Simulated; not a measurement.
**AlGa+ (doublet): one geometry, many settings**

Aim: run AlGa+ (doublet) at one geometry under a spread of methods and options, and see what each costs and gives.

The runs use an electronic-structure code, Gaussian basis; the settings change from run to run.

8 further runs of the same task are left out: 3 that didn't finish, 5 set aside as unsound or not needed.

**1. What is computed**

The geometry is a PBE0/def2-TZVP stationary point (not a proven minimum) of the parent state, kept for this charge and spin. No spin-orbit coupling is included. The filled d shell of Ga may be among the frozen orbitals whatever the setting's name suggests; the logs give the count.

2 atoms, charge 1, spin multiplicity 2.

Atoms are counted from 1 here; the program's logs count them from 0.

No contacts short enough for the rule that draws bonds.

**2. CISDT/def2-SVP**

The input, in.yaml:

```yaml
crystal:
  periodic: [false, false, false]
  atoms:
    - {symbol: Al, position_ang: [0.000000, 0.000000, 0.000000]}
    - {symbol: Ga, position_ang: [0.000000, 0.000000, 3.018500]}
basis:
  gaussian: {orbitals: def2-SVP, fitting: {mean_field: def2-universal-jkfit}}
total_charge: 1
magnetization: {spin_polarized: false, initial_magnetization: 1}
correlation: {active_space: {ras: {orbitals: [2, 1, 28], electrons: 5, max_holes: 3, max_particles: 3}, fixed_orbitals: true}}
scf: {lower_state_search: light}
```

Command:

```console
dft run in.yaml --threads 1 --pin off --events-out ev --progress --plain --max-ram 2393MiB
```

The log of the run:

```text
Functional definition: HF
  name "HF"
  cite "Fock, Z. Phys. 61, 126 (1930) doi:10.1007/BF01340294"
  parent pbe
  exchange = exact_x
  correlation = 0
394 factors; integrals over basis functions are off by at most 4.2e-2 eV
mean field evaluation 1: about -58901.4723 eV, gradient 5.0e0 eV
mean field evaluation 2: about -58901.5344 eV, gradient 3.0e0 eV
mean field evaluation 4: about -58901.5475 eV, gradient 7.5e-2 eV
mean field evaluation 8: about -58900.8955 eV, gradient 9.4e-2 eV
mean field evaluation 16: about -58901.2120 eV, gradient 1.6e0 eV
mean field evaluation 32: about -58900.8957 eV, gradient 4.4e-7 eV
mean field -58901.54760887 eV, -2164.5919497230 hartree, gradient 2.5e-6 eV, S^2 0.750000; 9 other end points of the search recorded, 0 dependent functions left out
reference -58901.54760887 eV, -2164.5919497230 hartree; 22, 21 occupied and 28, 29 virtual orbitals, 394 factors
state -58904.03126547 eV, -2164.6832224195 hartree
Total energy: -58904.03126547 eV, -2164.6832224195 hartree
```

It took 3.1 s on 1 thread of Intel Xeon Platinum 8488C, shared host.

From the report: 35,506 determinants.

**3. HF/cc-pVDZ**

The input, in.yaml:

```yaml
crystal:
  periodic: [false, false, false]
  atoms:
    - {symbol: Al, position_ang: [0.000000, 0.000000, 0.000000]}
    - {symbol: Ga, position_ang: [0.000000, 0.000000, 3.018500]}
basis:
  gaussian: {orbitals: cc-pVDZ}
total_charge: 1
magnetization: {spin_polarized: true, initial_magnetization: 1}
hamiltonian: {xc: hf}
scf: {lower_state_search: off}
output: {orbitals: {seedname: orbitals}}
```

The command is unchanged.

The log of the run:

```text
Functional definition: HF
  name "HF"
  cite "Fock, Z. Phys. 61, 126 (1930) doi:10.1007/BF01340294"
  parent pbe
  exchange = exact_x
  correlation = 0
these checks for a lower state are left out or cut short: stability, starts, cluster_reference, orbital_swaps, neighbouring_geometries, increment
506 factors; integrals over basis functions are off by at most 9.8e-4 eV
mean field evaluation 1: about -58909.6840 eV, gradient 3.5e0 eV
mean field evaluation 2: about -58909.6985 eV, gradient 3.5e0 eV
mean field evaluation 4: about -58909.9572 eV, gradient 6.7e-1 eV
mean field evaluation 8: about -58909.9739 eV, gradient 5.0e-3 eV
mean field -58909.97392613 eV, -2164.9016111710 hartree, gradient 3.4e-6 eV, S^2 0.804020; 0 other end points of the search recorded, 0 dependent functions left out
reference -58909.97392613 eV, -2164.9016111710 hartree; 22, 21 occupied and 23, 24 virtual orbitals, 506 factors
Total energy: -58909.97392613 eV, -2164.9016111710 hartree
Checks for a lower state left out: stability, starts, cluster_reference, orbital_swaps, neighbouring_geometries, increment
```

Run time: 0.42 s. Hardware: 1 thread of Intel Xeon Platinum 8488C, shared host.

From the report: ⟨S²⟩ of the determinant 0.804 (pure doublet: 0.75).

**4. MP2 on ROHF/cc-pVDZ**

The input, in.yaml:

```yaml
crystal:
  periodic: [false, false, false]
  atoms:
    - {symbol: Al, position_ang: [0.000000, 0.000000, 0.000000]}
    - {symbol: Ga, position_ang: [0.000000, 0.000000, 3.018500]}
basis:
  gaussian: {orbitals: cc-pVDZ}
total_charge: 1
magnetization: {spin_polarized: false, initial_magnetization: 1}
correlation: {method: mp2, electrons: outside_noble_gas}
```

Same command.

The log of the run, shortened:

```text
Functional definition: HF
  name "HF"
  cite "Fock, Z. Phys. 61, 126 (1930) doi:10.1007/BF01340294"
  parent pbe
[...]
506 factors; integrals over basis functions are off by at most 9.8e-4 eV
[...]
mean field -58909.77670617 eV, -2164.8943634710 hartree, gradient 2.6e-6 eV, S^2 0.750000; 9 other end points of the search recorded, 0 dependent functions left out
[...]
19 core orbitals not correlated: weight in the atoms' cores, before any rotation towards them, 1.000 or more for the frozen orbitals, at most 0.000 for the correlated occupied ones
reference -58909.77670617 eV, -2164.8943634710 hartree; 3, 2 occupied and 23, 24 virtual orbitals, 506 factors
second order -1.70309466 eV of doubles, -0.08427144 eV of singles
Total energy: -58911.56407228 eV, -2164.9600479638 hartree
```

It took 2.1 s on 1 thread of Intel Xeon Platinum 8488C, shared host.

**5. CISD/def2-SVP**

The input, in.yaml:

```yaml
crystal:
  periodic: [false, false, false]
  atoms:
    - {symbol: Al, position_ang: [0.000000, 0.000000, 0.000000]}
    - {symbol: Ga, position_ang: [0.000000, 0.000000, 3.018500]}
basis:
  gaussian: {orbitals: def2-SVP}
total_charge: 1
magnetization: {spin_polarized: false, initial_magnetization: 1}
correlation: {active_space: {ras: {orbitals: [2, 1, 28], electrons: 5, max_holes: 2, max_particles: 2}, fixed_orbitals: true}}
```

The command is unchanged.

The log of the run:

```text
Functional definition: HF
  name "HF"
  cite "Fock, Z. Phys. 61, 126 (1930) doi:10.1007/BF01340294"
  parent pbe
  exchange = exact_x
  correlation = 0
477 factors; integrals over basis functions are off by at most 8.5e-4 eV
mean field evaluation 1: about -58901.4635 eV, gradient 5.0e0 eV
mean field evaluation 2: about -58901.4731 eV, gradient 4.9e0 eV
mean field evaluation 4: about -58901.5464 eV, gradient 4.4e-1 eV
mean field evaluation 8: about -58901.5493 eV, gradient 8.5e-4 eV
mean field evaluation 16: about -58900.8975 eV, gradient 7.8e-4 eV
mean field evaluation 32: about -58900.9563 eV, gradient 4.3e-1 eV
mean field evaluation 64: about -58901.5012 eV, gradient 5.9e-1 eV
mean field evaluation 96: about -58900.8975 eV, gradient 3.1e-3 eV
mean field -58901.54929214 eV, -2164.5920115821 hartree, gradient 5.0e-6 eV, S^2 0.750000; 12 other end points of the search recorded, 0 dependent functions left out
reference -58901.54929214 eV, -2164.5920115821 hartree; 22, 21 occupied and 28, 29 virtual orbitals, 477 factors
state -58903.94024475 eV, -2164.6798774697 hartree
Total energy: -58903.94024475 eV, -2164.6798774697 hartree
```

It took 1.8 s on 1 thread of Intel Xeon Platinum 8488C, shared host.

From the report: 2,531 determinants.

**6. MRCISD+Q(relaxed)(3,3)/cc-pVDZ**

The input, in.yaml:

```yaml
crystal:
  periodic: [false, false, false]
  atoms:
    - {symbol: Al, position_ang: [0.000000, 0.000000, 0.000000]}
    - {symbol: Ga, position_ang: [0.000000, 0.000000, 3.018500]}
basis:
  gaussian: {orbitals: cc-pVDZ}
total_charge: 1
magnetization: {spin_polarized: false, initial_magnetization: 1}
correlation: {method: fic_mrcisd_q_relaxed, electrons: outside_noble_gas, active_space: {window: {electrons: 3, orbitals: 3}}}
```

Launched as before.

The log of the run, shortened:

```text
Functional definition: HF
  name "HF"
  cite "Fock, Z. Phys. 61, 126 (1930) doi:10.1007/BF01340294"
  parent pbe
[...]
506 factors; integrals over basis functions are off by at most 9.8e-4 eV
[...]
mean field -58909.77670617 eV, -2164.8943634710 hartree, gradient 2.6e-6 eV, S^2 0.750000; 9 other end points of the search recorded, 0 dependent functions left out
reference -58909.77670617 eV, -2164.8943634710 hartree; 22, 21 occupied and 23, 24 virtual orbitals, 506 factors
state -58910.15975783 eV, -2164.9084403599 hartree
contracted CI cycle   1: correlation 0.00000000 eV, 0.0000000000 hartree, residual 7.06e0 eV
contracted CI cycle   2: correlation -1.92186818 eV, -0.0706273529 hartree, residual 1.68e0 eV
contracted CI cycle   3: correlation -2.04884713 eV, -0.0752937431 hartree, residual 6.37e-1 eV
contracted CI cycle   4: correlation -2.06676998 eV, -0.0759523958 hartree, residual 2.49e-1 eV
[...]
contracted CI cycle   5: correlation -2.09851803 eV, -0.0771191153 hartree, residual 1.22e-1 eV
contracted CI cycle   6: correlation -2.09907598 eV, -0.0771396194 hartree, residual 5.04e-2 eV
contracted CI cycle   7: correlation -2.09917367 eV, -0.0771432096 hartree, residual 2.19e-2 eV
contracted CI cycle   8: correlation -2.09919300 eV, -0.0771439197 hartree, residual 9.47e-3 eV
contracted CI cycle   9: correlation -2.09919645 eV, -0.0771440467 hartree, residual 3.62e-3 eV
contracted CI cycle  10: correlation -2.09919697 eV, -0.0771440658 hartree, residual 1.39e-3 eV
contracted CI cycle  11: correlation -2.09919705 eV, -0.0771440686 hartree, residual 5.49e-4 eV
state -58910.14405323 eV, -2164.9078632264 hartree; corrected -58912.45625145 eV, -2164.9928349439 hartree
state -58910.14405323 eV, -2164.9078632264 hartree; corrected -58912.45625145 eV, -2164.9928349439 hartree
WARN: the results are in doubt because another end's mean lies 0.016 eV lower, and its corrected mean 0.014 eV higher
Total energy: -58912.45625145 eV, -2164.9928349439 hartree
In doubt: another end's mean lies 0.016 eV lower, and its corrected mean 0.014 eV higher
```

It took 3.2 s on 1 thread of Intel Xeon Platinum 8488C, shared host.

From the report: 9 determinants; active occupations 1.96, 1.00, 0.04. Mind the lines of doubt at the end of the log.

**7. MP2 on UHF/def2-SVPD**

The input, in.yaml:

```yaml
crystal:
  periodic: [false, false, false]
  atoms:
    - {symbol: Al, position_ang: [0.000000, 0.000000, 0.000000]}
    - {symbol: Ga, position_ang: [0.000000, 0.000000, 3.018500]}
basis:
  gaussian: {orbitals: def2-SVPD}
total_charge: 1
magnetization: {spin_polarized: true, initial_magnetization: 1}
correlation: {method: mp2, electrons: outside_noble_gas}
scf: {lower_state_search: light}
```

Launched as before.

The log of the run, shortened:

```text
Functional definition: HF
  name "HF"
  cite "Fock, Z. Phys. 61, 126 (1930) doi:10.1007/BF01340294"
  parent pbe
[...]
573 factors; integrals over basis functions are off by at most 6.2e-4 eV
[...]
mean field -58901.80157635 eV, -2164.6012828557 hartree, gradient 1.1e-6 eV, S^2 0.805351; 12 other end points of the search recorded, 0 dependent functions left out
19 core orbitals not correlated: weight in the atoms' cores, before any rotation towards them, 1.000 or more for the frozen orbitals, at most 0.000 for the correlated occupied ones
reference -58901.80157635 eV, -2164.6012828557 hartree; 3, 2 occupied and 40, 41 virtual orbitals, 573 factors
second order -1.61194018 eV of doubles, -0.00000000 eV of singles
Total energy: -58903.41351653 eV, -2164.6605205648 hartree
```

Run time: 3.2 s. Hardware: 1 thread of Intel Xeon Platinum 8488C, shared host.

From the report: ⟨S²⟩ of the determinant 0.805 (pure doublet: 0.75).

**8. MRCISD+Q(relaxed)(1,7)/cc-pVDZ**

The input, in.yaml:

```yaml
crystal:
  periodic: [false, false, false]
  atoms:
    - {symbol: Al, position_ang: [0.000000, 0.000000, 0.000000]}
    - {symbol: Ga, position_ang: [0.000000, 0.000000, 3.018500]}
basis:
  gaussian: {orbitals: cc-pVDZ}
total_charge: 1
magnetization: {spin_polarized: false, initial_magnetization: 1}
correlation: {method: fic_mrcisd_q_relaxed, electrons: outside_noble_gas, active_space: {window: {electrons: 1, orbitals: 7}}}
accuracy: high
```

The command is unchanged.

The log of the run, shortened:

```text
Functional definition: HF
  name "HF"
  cite "Fock, Z. Phys. 61, 126 (1930) doi:10.1007/BF01340294"
  parent pbe
[...]
856 factors; integrals over basis functions are off by at most 4.4e-9 eV
[...]
mean field -58909.77671324 eV, -2164.8943637306 hartree, gradient 1.7e-8 eV, S^2 0.750000; 11 other end points of the search recorded, 0 dependent functions left out
reference -58909.77671324 eV, -2164.8943637306 hartree; 22, 21 occupied and 23, 24 virtual orbitals, 856 factors
state -58909.77671324 eV, -2164.8943637306 hartree
contracted CI cycle   1: correlation 0.00000000 eV, 0.0000000000 hartree, residual 7.67e0 eV
contracted CI cycle   2: correlation -2.25394177 eV, -0.0828308322 hartree, residual 1.72e0 eV
contracted CI cycle   3: correlation -2.39248475 eV, -0.0879221927 hartree, residual 6.57e-1 eV
contracted CI cycle   4: correlation -2.40893040 eV, -0.0885265593 hartree, residual 1.97e-1 eV
[...]
contracted CI cycle   9: correlation -2.41048780 eV, -0.0885837926 hartree, residual 7.55e-4 eV
contracted CI cycle  10: correlation -2.41048782 eV, -0.0885837935 hartree, residual 2.55e-4 eV
contracted CI cycle  11: correlation -2.41048782 eV, -0.0885837936 hartree, residual 8.94e-5 eV
contracted CI cycle  12: correlation -2.41048782 eV, -0.0885837936 hartree, residual 2.96e-5 eV
contracted CI cycle  13: correlation -2.41048782 eV, -0.0885837936 hartree, residual 8.76e-6 eV
contracted CI cycle  14: correlation -2.41048782 eV, -0.0885837936 hartree, residual 2.72e-6 eV
contracted CI cycle  15: correlation -2.41048782 eV, -0.0885837936 hartree, residual 9.94e-7 eV
contracted CI cycle  16: correlation -2.41048782 eV, -0.0885837936 hartree, residual 3.58e-7 eV
state -58909.77671324 eV, -2164.8943637306 hartree; corrected -58912.46910866 eV, -2164.9933074373 hartree
WARN: 6 active orbitals are nearly empty or full. The corrections depend on them more than the energy does, and are more stable in an active space without them
Total energy: -58912.46910866 eV, -2164.9933074373 hartree
```

Wall time 4.9 s (1 thread of Intel Xeon Platinum 8488C, shared host).

From the report: 3 determinants; active occupations 1.00, 0.00, 0.00, 0.00, 0.00, 0.00, 0.00. The report marks this result as in doubt.

**9. CASSCF(1,4)/cc-pVDZ**

in.yaml: that of step 8 with these lines changed.

```diff
@@ -9,3 +9,3 @@
 magnetization: {spin_polarized: false, initial_magnetization: 1}
-correlation: {method: fic_mrcisd_q_relaxed, electrons: outside_noble_gas, active_space: {window: {electrons: 1, orbitals: 7}}}
+correlation: {active_space: {window: {electrons: 1, orbitals: 4}}}
 accuracy: high
```

Launched as before.

The log of the run:

```text
Functional definition: HF
  name "HF"
  cite "Fock, Z. Phys. 61, 126 (1930) doi:10.1007/BF01340294"
  parent pbe
  exchange = exact_x
  correlation = 0
856 factors; integrals over basis functions are off by at most 4.4e-9 eV
mean field evaluation 1: about -58909.6765 eV, gradient 3.2e0 eV
mean field evaluation 2: about -58909.6995 eV, gradient 3.3e0 eV
mean field evaluation 4: about -58909.7752 eV, gradient 2.5e-1 eV
mean field evaluation 8: about -58909.7767 eV, gradient 9.8e-7 eV
mean field evaluation 16: about -58908.9594 eV, gradient 3.2e0 eV
mean field evaluation 32: about -58909.4645 eV, gradient 8.4e-1 eV
mean field evaluation 64: about -58909.7286 eV, gradient 6.8e-1 eV
mean field -58909.77671324 eV, -2164.8943637306 hartree, gradient 1.7e-8 eV, S^2 0.750000; 11 other end points of the search recorded, 0 dependent functions left out
reference -58909.77671324 eV, -2164.8943637306 hartree; 22, 21 occupied and 23, 24 virtual orbitals, 856 factors
state -58909.77671324 eV, -2164.8943637306 hartree
Total energy: -58909.77671324 eV, -2164.8943637306 hartree
```

It took 3 s on 1 thread of Intel Xeon Platinum 8488C, shared host.

From the report: 4 determinants; active occupations 1.00, 0.00, 0.00, 0.00. With so small a space the active step adds no correlation: the energy is the mean field's.

**10. CCSD(T) on UHF/def2-SVP**

The input, in.yaml:

```yaml
crystal:
  periodic: [false, false, false]
  atoms:
    - {symbol: Al, position_ang: [0.000000, 0.000000, 0.000000]}
    - {symbol: Ga, position_ang: [0.000000, 0.000000, 3.018500]}
basis:
  gaussian: {orbitals: def2-SVP}
total_charge: 1
magnetization: {spin_polarized: true, initial_magnetization: 1}
correlation: {method: ccsd_t, electrons: all}
```

Same command.

The log of the run, shortened:

```text
Functional definition: HF
  name "HF"
  cite "Fock, Z. Phys. 61, 126 (1930) doi:10.1007/BF01340294"
  parent pbe
[...]
477 factors; integrals over basis functions are off by at most 8.5e-4 eV
[...]
mean field -58901.74789436 eV, -2164.5993100790 hartree, gradient 2.1e-6 eV, S^2 0.805096; 13 other end points of the search recorded, 0 dependent functions left out
determinant -58901.74789436 eV, -2164.5993100790 hartree, with singles and doubles -58908.62722972 eV, -2164.8521209907 hartree
determinant -58900.94375779 eV, -2164.5697586052 hartree, with singles and doubles -58907.98437516 eV, -2164.8284965212 hartree
determinant -58899.13970982 eV, -2164.5034610650 hartree, with singles and doubles -58906.38616877 eV, -2164.7697635195 hartree
reference -58901.74789436 eV, -2164.5993100790 hartree; 22, 21 occupied and 28, 29 virtual orbitals, 477 factors
second order -6.68769646 eV of doubles, -0.00000000 eV of singles
cycle   1  -6.87873124 eV  change    6.0e-4 eV  update   8.0e-4
[...]
cycle   6  -6.87889820 eV  change   -4.2e-6 eV  update   1.6e-5
perturbative correction -0.24566615 eV, -0.0090280647 hartree
Total energy: -58908.87245872 eV, -2164.8611329900 hartree
```

It took 13 s on 1 thread of Intel Xeon Platinum 8488C, shared host; peak memory 0.27 GiB.

From the report: ⟨S²⟩ of the determinant 0.805 (pure doublet: 0.75); correlation -7.1246 eV; T1 0.010; largest double amplitude 0.09.

**11. The runs in one table**

Where basis and cores are those of an earlier FCI/cc-pVDZ run (-58912.3859 eV), and the state is the same kind, the miss against it is given. † marks a result that the program doubts.

```csv
level,correlated,functions,energy (eV),from FCI (meV),time
CISDT/def2-SVP,outside noble gas,50,-58904.0313,,3.1 s
HF/cc-pVDZ,,45,-58909.9739,2411.9,0.42 s
MP2 on ROHF/cc-pVDZ,outside noble gas,45,-58911.5641,821.8,2.1 s
CISD/def2-SVP,outside noble gas,50,-58903.9402,,1.8 s
"MRCISD+Q(relaxed)(3,3)/cc-pVDZ †",outside noble gas,45,-58912.4563,-70.4,3.2 s
MP2 on UHF/def2-SVPD,outside noble gas,62,-58903.4135,,3.2 s
"MRCISD+Q(relaxed)(1,7)/cc-pVDZ †",outside noble gas,45,-58912.4691,-83.2,4.9 s
"CASSCF(1,4)/cc-pVDZ",,45,-58909.7767,2609.2,3 s
CCSD(T) on UHF/def2-SVP,all,50,-58908.8725,,13 s
```

**12. Summary of results**

```
quantity                          value
    runs                              9
quickest             HF/cc-pVDZ, 0.42 s
 slowest  CCSD(T) on UHF/def2-SVP, 13 s
```

Total energies in different bases, with other cores or another treatment of relativity can't be set against each other. CCSD(T) on UHF/def2-SVP took 31 times as long as HF/cc-pVDZ; the jobs differ in more than the method. Among the correlated runs with a miss given, it spans -83 to +822 meV. Hartree-Fock, CASSCF and CASCI lack dynamic correlation by design.
